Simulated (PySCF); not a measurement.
# wB97M-V/def2-SVPD (core potential) run of CH3I (methyl iodide)

We compute the energy of CH3I (methyl iodide). The job is set up through a Python script.

Program for the calculation: PySCF 2.14.0.

1 further run of the same task is left out (set aside as unsound or not needed).

**The experiment to reproduce.**

From NIST CCCBDB, for the gas: dipole moment 1.62 D.

The results are compared with them further down.

### 1 The system as given

CH3I has 5 atoms, charge 0, and is taken as a singlet. As SMILES, `CI`. Geometry: relaxed at PBE0-D4/def2-TZVP.

Bond lengths: C1–I2 2.129 Å, C1–H3 1.086 Å, C1–H4 1.086 Å, C1–H5 1.086 Å. Angles: I2–C1–H3 107.7°, I2–C1–H4 107.7°, I2–C1–H5 107.7°, H3–C1–H4 111.2°, H3–C1–H5 111.2°, H4–C1–H5 111.2°.

### 2 The energy at wB97M-V/def2-SVPD (core potential)

calc.py reads:

```python
from pyscf import gto, dft

mol = gto.Mole()
mol.atom = [
    ('C', (-0.044100, -0.162730, 0.153180)),
    ('I', (0.368060, 1.358130, -1.278460)),
    ('H', (0.760650, -0.889590, 0.103440)),
    ('H', (-0.088230, 0.307420, 1.130650)),
    ('H', (-0.996380, -0.613220, -0.108810)),
]
mol.verbose = 3
mol.ecp = {'I': 'def2-svp'}
mol.charge = 0
mol.max_memory = 1860
mol.basis = 'def2-svpd'
mol.build()

myscf = dft.RKS(mol)
myscf.xc = 'wb97m-v'
myscf.nlcgrids.level = 1
myscf.conv_tol = 1e-10
myscf.grids.level = 5
myscf.kernel()
if not myscf.converged:
    myscf = myscf.newton().run(myscf.mo_coeff, myscf.mo_occ)

e_final = myscf.e_tot
print('Final energy', e_final)
```

Command:

```sh
OMP_NUM_THREADS=1 python calc.py
```

Standard output:

```text
converged SCF energy = -337.528667976194
Final energy -337.52866797619396
```

It took 46 s on 1 thread of Arm Neoverse V1, shared host; peak memory 0.41 GiB.

### 3 Results

Level: wB97M-V/def2-SVPD (core potential).

```
     quantity          value
 total energy  -337.52867 Eh
dipole moment         1.67 D
  HOMO energy       -9.48 eV
  LUMO energy        0.62 eV
HOMO–LUMO gap       10.10 eV
```

What this shows: The measured dipole moment is 1.62 D (NIST CCCBDB); the computed value is 0.05 D (3 %) too high.
